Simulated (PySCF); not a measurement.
# Br2 (bromine): levels of theory compared

Aim: a comparison of 6 runs (BHLYP/aug-cc-pVTZ, CAM-B3LYP/aug-cc-pVTZ, M06-L/aug-cc-pVTZ, PBE/aug-cc-pVTZ, PBE0/aug-cc-pVTZ, wB97X/aug-cc-pVTZ) of Br2 (bromine). 

The results are computed with PySCF 2.14.0.

1 further run of the same task is left out (set aside as unsound or not needed). Runs told in other sessions of the task aren't counted.

### Step 1. Starting point

Br2: 2 atoms, total charge 0, spin state singlet. As SMILES, `BrBr`. The coordinates come from a GFN2-xTB relaxation.

Bond lengths: Br1–Br2 2.282 Å.

### Step 2. A single-point energy at BHLYP/aug-cc-pVTZ (run 1)

The input, job.py:

```python
from pyscf import gto, dft

molecule = gto.M(
    atom='''
Br     1.838930    -0.614992     0.942199
Br    -1.838930     0.614992    -0.942199
''',
    verbose=4,
    max_memory=1860,
    basis='aug-cc-pvtz',
    spin=0,
    unit='bohr',
)

mf = dft.RKS(molecule)
mf.xc = 'bhandhlyp'
mf.conv_tol = 1e-10
mf.grids.level = 5
mf.kernel()
if not mf.converged:
    mf = mf.newton().run(mf.mo_coeff, mf.mo_occ)

energy = mf.e_tot
print(f'total energy: {energy:.8f} hartree')
```

Run with:

```console
$ OMP_NUM_THREADS=1 python job.py
```

Standard output:

```text
PySCF version 2.14.0

[INPUT] num. atoms = 2
[INPUT] num. electrons = 70
[INPUT] charge = 0
[INPUT] spin (= nelec alpha-beta = 2S) = 0
[INPUT] symmetry False subgroup None
[INPUT] Mole.unit = bohr
[INPUT] Symbol           X                Y                Z      unit          X                Y                Z       unit  Magmom
[INPUT]  1 Br     0.973119848477  -0.325439751298   0.498590238952 AA    1.838930000000  -0.614992000000   0.942199000000 Bohr   0.0
[INPUT]  2 Br    -0.973119848477   0.325439751298  -0.498590238952 AA   -1.838930000000   0.614992000000  -0.942199000000 Bohr   0.0

nuclear repulsion = 284.112862899633
number of shells = 28
number of NR pGTOs = 254
number of NR cGTOs = 118
basis = aug-cc-pvtz
ecp = {}

******** <class 'pyscf.dft.rks.RKS'> ********
method = RKS
initial guess = minao
damping factor = 0
level_shift factor = 0
DIIS = <class 'pyscf.scf.diis.CDIIS'>
diis_start_cycle = 1
diis_space = 8
diis_damp = 0
SCF conv_tol = 1e-10
SCF conv_tol_grad = None
SCF max_cycles = 50
direct_scf = True
direct_scf_tol = 1e-13
XC library pyscf.dft.libxc version 7.0.0
    S. Lehtola, C. Steigemann, M. J.T. Oliveira, and M. A.L. Marques.,  SoftwareX 7, 1–5 (2018)
XC functionals = bhandhlyp
    Defined through Gaussian implementation.
radial grids:
    Treutler-Ahlrichs [JCP 102, 346 (1995); DOI:10.1063/1.469408] (M4) radial grids

becke partition: Becke, JCP 88, 2547 (1988); DOI:10.1063/1.454033
pruning grids: <function nwchem_prune>
grids dens level: 5
symmetrized grids: False
atomic radii adjust function: <function treutler_atomic_radii_adjust>
small_rho_cutoff = 0
Set gradient conv threshold to 1e-05
Initial guess from minao.
tot grids = 89472
init E= -5146.39644316742
  HOMO = -0.306807118987427  LUMO = -0.157249236498279  gap/eV = 4.06968
cycle= 1 E= -5148.36782687908  delta_E= -1.97  |g|= 0.255  |ddm|= 1.98
  HOMO = -0.356008771243855  LUMO = -0.115321622546861  gap/eV = 6.54943
cycle= 2 E= -5148.37350295936  delta_E= -0.00568  |g|= 0.166  |ddm|= 0.222
  HOMO = -0.338070056110773  LUMO = -0.0942668551123722  gap/eV = 6.63422
cycle= 3 E= -5148.37751977679  delta_E= -0.00402  |g|= 0.0143  |ddm|=  0.1
  HOMO = -0.340138273305205  LUMO = -0.094818603176452  gap/eV = 6.67549
cycle= 4 E= -5148.37757492249  delta_E= -5.51e-05  |g|= 0.005  |ddm|= 0.0109
  HOMO = -0.340027696319218  LUMO = -0.0945087871949362  gap/eV = 6.68091
cycle= 5 E= -5148.37758113821  delta_E= -6.22e-06  |g|= 0.000576  |ddm|= 0.00348
  HOMO = -0.340021082695724  LUMO = -0.0944870431739622  gap/eV = 6.68132
cycle= 6 E= -5148.37758126857  delta_E= -1.3e-07  |g|= 3.12e-05  |ddm|= 0.000519
  HOMO = -0.340024063184686  LUMO = -0.0944870456898155  gap/eV = 6.68140
cycle= 7 E= -5148.37758126908  delta_E= -5.07e-10  |g|= 1.79e-06  |ddm|= 3.98e-05
  HOMO = -0.340024819073702  LUMO = -0.0944878662535844  gap/eV = 6.68140
cycle= 8 E= -5148.37758126908  delta_E=    0  |g|= 4.38e-07  |ddm|= 3.06e-06
  HOMO = -0.340024655523633  LUMO = -0.0944877050264479  gap/eV = 6.68140
Extra cycle  E= -5148.37758126909  delta_E= -1.27e-11  |g|= 3.17e-07  |ddm|= 6.12e-07
converged SCF energy = -5148.37758126909
total energy: -5148.37758127 hartree
```

It took 16 s on 1 thread of Intel Xeon Platinum 8259CL at 2.50GHz (Skylake/Cascade Lake), shared host; peak memory 0.62 GiB.

### Step 3. A single-point energy at CAM-B3LYP/aug-cc-pVTZ (run 2)

The input, run.py:

```python
from pyscf import gto, dft

mol = gto.M(
    atom='''
Br     0.973120    -0.325440     0.498590
Br    -0.973120     0.325440    -0.498590
''',
    charge=0,
    basis='aug-cc-pvtz',
    verbose=4,
    max_memory=1860,
)

calc0 = dft.RKS(mol)
calc0.xc = 'cam-b3lyp'
calc0.grids.level = 5
calc0.conv_tol = 1e-10
calc0.kernel()
if not calc0.converged:
    calc0 = calc0.newton().run(calc0.mo_coeff, calc0.mo_occ)

e_final = calc0.e_tot
print('E = %.10f Eh' % e_final)
```

Run with:

```console
$ OMP_NUM_THREADS=1 python run.py
```

Standard output:

```text
PySCF version 2.14.0

[INPUT] num. atoms = 2
[INPUT] num. electrons = 70
[INPUT] charge = 0
[INPUT] spin (= nelec alpha-beta = 2S) = 0
[INPUT] symmetry False subgroup None
[INPUT] Mole.unit = angstrom
[INPUT] Symbol           X                Y                Z      unit          X                Y                Z       unit  Magmom
[INPUT]  1 Br     0.973120000000  -0.325440000000   0.498590000000 AA    1.838930286337  -0.614992469978   0.942198548447 Bohr   0.0
[INPUT]  2 Br    -0.973120000000   0.325440000000  -0.498590000000 AA   -1.838930286337   0.614992469978  -0.942198548447 Bohr   0.0

nuclear repulsion = 284.112839050434
number of shells = 28
number of NR pGTOs = 254
number of NR cGTOs = 118
basis = aug-cc-pvtz
ecp = {}

******** <class 'pyscf.dft.rks.RKS'> ********
method = RKS
initial guess = minao
damping factor = 0
level_shift factor = 0
DIIS = <class 'pyscf.scf.diis.CDIIS'>
diis_start_cycle = 1
diis_space = 8
diis_damp = 0
SCF conv_tol = 1e-10
SCF conv_tol_grad = None
SCF max_cycles = 50
direct_scf = True
direct_scf_tol = 1e-13
XC library pyscf.dft.libxc version 7.0.0
    S. Lehtola, C. Steigemann, M. J.T. Oliveira, and M. A.L. Marques.,  SoftwareX 7, 1–5 (2018)
XC functionals = cam-b3lyp
    T. Yanai, D. P. Tew, and N. C. Handy.,  Chem. Phys. Lett. 393, 51 (2004)
radial grids:
    Treutler-Ahlrichs [JCP 102, 346 (1995); DOI:10.1063/1.469408] (M4) radial grids

becke partition: Becke, JCP 88, 2547 (1988); DOI:10.1063/1.454033
pruning grids: <function nwchem_prune>
grids dens level: 5
symmetrized grids: False
atomic radii adjust function: <function treutler_atomic_radii_adjust>
small_rho_cutoff = 0
Set gradient conv threshold to 1e-05
[... 1 set-up line as earlier in the session ...]
tot grids = 89472
init E= -5146.65476100204
  HOMO = -0.309957901999682  LUMO = -0.158484379049811  gap/eV = 4.12180
cycle= 1 E= -5148.63259557972  delta_E= -1.98  |g|= 0.342  |ddm|= 2.05
  HOMO = -0.365712143264727  LUMO = -0.115289881311817  gap/eV = 6.81434
cycle= 2 E= -5148.64013352646  delta_E= -0.00754  |g|= 0.231  |ddm|= 0.311
  HOMO = -0.344466369419035  LUMO = -0.0900515634861963  gap/eV = 6.92298
cycle= 3 E= -5148.64695226069  delta_E= -0.00682  |g|= 0.0164  |ddm|= 0.135
  HOMO = -0.347579166291224  LUMO = -0.0916988017083291  gap/eV = 6.96286
cycle= 4 E= -5148.64702438003  delta_E= -7.21e-05  |g|= 0.00527  |ddm|= 0.0122
  HOMO = -0.347437604967578  LUMO = -0.0913196876126019  gap/eV = 6.96932
cycle= 5 E= -5148.64703162971  delta_E= -7.25e-06  |g|= 0.000743  |ddm|= 0.00374
  HOMO = -0.347391101074555  LUMO = -0.0912692112455487  gap/eV = 6.96943
cycle= 6 E= -5148.64703187269  delta_E= -2.43e-07  |g|= 7.2e-05  |ddm|= 0.000784
  HOMO = -0.347413419391261  LUMO = -0.0912923729895381  gap/eV = 6.96941
cycle= 7 E= -5148.64703187449  delta_E= -1.8e-09  |g|= 1.19e-05  |ddm|= 9.27e-05
  HOMO = -0.347410404732505  LUMO = -0.0912889490858291  gap/eV = 6.96942
cycle= 8 E= -5148.64703187455  delta_E= -6.09e-11  |g|= 6.26e-07  |ddm|= 1.31e-05
  HOMO = -0.347410624924535  LUMO = -0.0912891883398901  gap/eV = 6.96942
Extra cycle  E= -5148.64703187454  delta_E= 9.09e-12  |g|= 1.99e-07  |ddm|= 1.33e-06
converged SCF energy = -5148.64703187454
E = -5148.6470318745 Eh
```

Wall time 67 s (1 thread of Intel Xeon Platinum 8259CL at 2.50GHz (Skylake/Cascade Lake), shared host); peak memory 0.62 GiB.

Runs 3 to 5 aren't shown in full; the table further down has their settings and results.

### Step 4. The energy at wB97X/aug-cc-pVTZ (run 6)

The input, calc.py:

```python
from pyscf import gto, dft

mol = gto.M(
    atom='''
Br       0.973120      -0.325440       0.498590
Br      -0.973120       0.325440      -0.498590
''',
    basis='aug-cc-pvtz',
    spin=0,
    max_memory=1860,
    verbose=4,
)

mf = dft.RKS(mol)
mf.xc = 'wb97x'
mf.grids.level = 5
mf.conv_tol = 1e-10
mf.kernel()
if not mf.converged:
    mf = mf.newton().run(mf.mo_coeff, mf.mo_occ)

e_final = mf.e_tot
print('E(%s) = %.9f' % ('WB97X', e_final))
```

Run with:

```console
$ OMP_NUM_THREADS=1 python calc.py
```

Standard output:

```text
PySCF version 2.14.0

[INPUT] num. atoms = 2
[INPUT] num. electrons = 70
[INPUT] charge = 0
[INPUT] spin (= nelec alpha-beta = 2S) = 0
[INPUT] symmetry False subgroup None
[INPUT] Mole.unit = angstrom
[INPUT] Symbol           X                Y                Z      unit          X                Y                Z       unit  Magmom
[INPUT]  1 Br     0.973120000000  -0.325440000000   0.498590000000 AA    1.838930286337  -0.614992469978   0.942198548447 Bohr   0.0
[INPUT]  2 Br    -0.973120000000   0.325440000000  -0.498590000000 AA   -1.838930286337   0.614992469978  -0.942198548447 Bohr   0.0

nuclear repulsion = 284.112839050434
number of shells = 28
number of NR pGTOs = 254
number of NR cGTOs = 118
basis = aug-cc-pvtz
ecp = {}

******** <class 'pyscf.dft.rks.RKS'> ********
method = RKS
initial guess = minao
damping factor = 0
level_shift factor = 0
DIIS = <class 'pyscf.scf.diis.CDIIS'>
diis_start_cycle = 1
diis_space = 8
diis_damp = 0
SCF conv_tol = 1e-10
SCF conv_tol_grad = None
SCF max_cycles = 50
direct_scf = True
direct_scf_tol = 1e-13
XC library pyscf.dft.libxc version 7.0.0
    S. Lehtola, C. Steigemann, M. J.T. Oliveira, and M. A.L. Marques.,  SoftwareX 7, 1–5 (2018)
XC functionals = wb97x
radial grids:
    Treutler-Ahlrichs [JCP 102, 346 (1995); DOI:10.1063/1.469408] (M4) radial grids

becke partition: Becke, JCP 88, 2547 (1988); DOI:10.1063/1.454033
pruning grids: <function nwchem_prune>
grids dens level: 5
symmetrized grids: False
atomic radii adjust function: <function treutler_atomic_radii_adjust>
small_rho_cutoff = 0
Set gradient conv threshold to 1e-05
[... 1 set-up line as earlier in the session ...]
tot grids = 89472
init E= -5146.43402889721
  HOMO = -0.32519119982746  LUMO = -0.152408207333989  gap/eV = 4.70166
cycle= 1 E= -5148.43227513801  delta_E=   -2  |g|= 0.345  |ddm|= 2.03
  HOMO = -0.405755771929483  LUMO = -0.0787329717433893  gap/eV = 8.89874
cycle= 2 E= -5148.44400394708  delta_E= -0.0117  |g|= 0.22  |ddm|= 0.305
  HOMO = -0.382650360413099  LUMO = -0.0509966309149892  gap/eV = 9.02476
cycle= 3 E= -5148.45032466631  delta_E= -0.00632  |g|= 0.01  |ddm|= 0.124
  HOMO = -0.383658402036992  LUMO = -0.0500157522228033  gap/eV = 9.07888
cycle= 4 E= -5148.45038585322  delta_E= -6.12e-05  |g|= 0.00273  |ddm|= 0.0114
  HOMO = -0.383595819426438  LUMO = -0.049826195932404  gap/eV = 9.08233
cycle= 5 E= -5148.45039028876  delta_E= -4.44e-06  |g|= 0.00108  |ddm|= 0.00351
  HOMO = -0.383649977134421  LUMO = -0.0498884051108908  gap/eV = 9.08211
cycle= 6 E= -5148.45039061283  delta_E= -3.24e-07  |g|= 9.37e-05  |ddm|= 0.000824
  HOMO = -0.38365182871826  LUMO = -0.0498856950962407  gap/eV = 9.08224
cycle= 7 E= -5148.45039061991  delta_E= -7.07e-09  |g|= 1.24e-05  |ddm|= 0.000194
  HOMO = -0.383657445120106  LUMO = -0.0498915211973872  gap/eV = 9.08223
cycle= 8 E= -5148.45039062  delta_E= -9.28e-11  |g|= 2.07e-06  |ddm|= 2.79e-05
  HOMO = -0.383657069083238  LUMO = -0.0498911473577879  gap/eV = 9.08223
Extra cycle  E= -5148.45039062  delta_E= 1.82e-12  |g|= 1.24e-06  |ddm|= 3.68e-06
converged SCF energy = -5148.45039062
E(WB97X) = -5148.450390620
```

Wall time 67 s (1 thread of Intel Xeon Platinum 8259CL at 2.50GHz (Skylake/Cascade Lake), shared host); peak memory 0.62 GiB.

### Step 5. All runs side by side

```
run                  level   energy (Eh)  dipole moment (D)  HOMO energy (eV)  LUMO energy (eV)  wall time
  1      BHLYP/aug-cc-pVTZ  -5148.377581               0.00             -9.25             -2.57       16 s
  2  CAM-B3LYP/aug-cc-pVTZ  -5148.647032               0.00             -9.45             -2.48       67 s
  3      M06-L/aug-cc-pVTZ  -5148.201990               0.00             -6.95             -3.87       21 s
  4        PBE/aug-cc-pVTZ  -5147.626111               0.00             -6.85             -4.48       15 s
  5       PBE0/aug-cc-pVTZ  -5147.800754               0.00             -8.13             -3.56       16 s
  6      wB97X/aug-cc-pVTZ  -5148.450391               0.00            -10.44             -1.36       67 s
```

### Step 6. Results

| quantity | value |
| --- | --- |
| run 6: total energy | -5148.45039 Eh |
| run 6: dipole moment | 0.00 D |
| run 6: HOMO energy | -10.44 eV |
| run 6: LUMO energy | -1.36 eV |
| run 6: HOMO–LUMO gap | 9.08 eV |

What this shows: The HOMO–LUMO gap runs from 2.37 eV (PBE/aug-cc-pVTZ) to 9.08 eV (wB97X/aug-cc-pVTZ). Totals of different functionals can't be ranked against each other. All runs together took 3.4 min, the longest 67 s.
